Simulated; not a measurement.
Te2Au:

```
Au Te
1.0
     3.59735   -2.20730    0.00000
     3.59735    2.20730    0.00000
    -0.00336    0.00000    5.07030
Au Te
1 2
Direct
  0.00000 0.00000 0.00000
  0.31065 0.31065 0.71167
  0.68935 0.68935 0.28833
```

| Item | Value |
| --- | --- |
| Program | unnamed code |
| Task | relaxation of cell and atoms |
| Functional | RPBE |
| Dispersion | D3(BJ) |
| Potentials or basis | built-in PAW |
| Cutoff | 420 eV (not typed: the program's choice for these potentials) |
| k mesh | 7 × 7 × 5 |
| Occupations | fermi-dirac, width 0.05 eV |
| Spin | no spin polarisation |

At the start: volume 26.84 Å³/atom.

Where does the relaxation end?

It ends after 9 steps and the volume is 21.07 Å³/atom (-21.5 %); space group P-3m1 (No. 164, to 0.05 Å).

Step by step:
```tsv
step	energy change (eV)	largest force (eV/Å)	volume (Å³)
1	0.0000	0.3218	80.52
2	-0.8741	0.7221	70.88
3	-1.2334	0.1475	62.44
4	-1.2487	0.1294	63.87
5	-1.2547	0.0554	63.54
6	-1.2575	0.0786	63.10
7	-1.2581	0.0165	63.13
8	-1.2584	0.0044	63.20
9	-1.2546	0.0047	63.20
```

Final structure:
```yaml
crystal:
  lattice:
    - [3.50378, -2.02276, 0.00110]
    - [3.50378, 2.02276, 0.00110]
    - [-0.00172, 0.00000, 4.45882]
  atoms:
    - { symbol: Au, position: [0.00000, 0.00000, 0.00000] }
    - { symbol: Te, position: [0.33335, 0.33335, 0.70075] }
    - { symbol: Te, position: [0.66665, 0.66665, 0.29925] }
```

Caveat: the volume moved by over 15 %; the plane-wave basis is chosen anew once the cell has moved, so the energies of steps on either side of that aren't comparable; the volume moved by -22 % from the deposited cell, more than functionals usually miss; the PAW data sets come from PBE, with cores solved anew for the run's functional, which leaves a small shift of forces and pressure.

Time and hardware: the RPBE+D3(BJ) cell relaxation behind this (3 atoms in its input) took 10 s on 2 threads of AMD EPYC 9R45 (Zen 5), with a peak memory of 0.51 GiB. Launch command: `dft run input.yaml --threads 2 --pin off --max-ram 5632MiB --backend cpu --events-out ev --progress --plain --runs-dir out`. The host was shared, so the time is rough. The program was a development build.
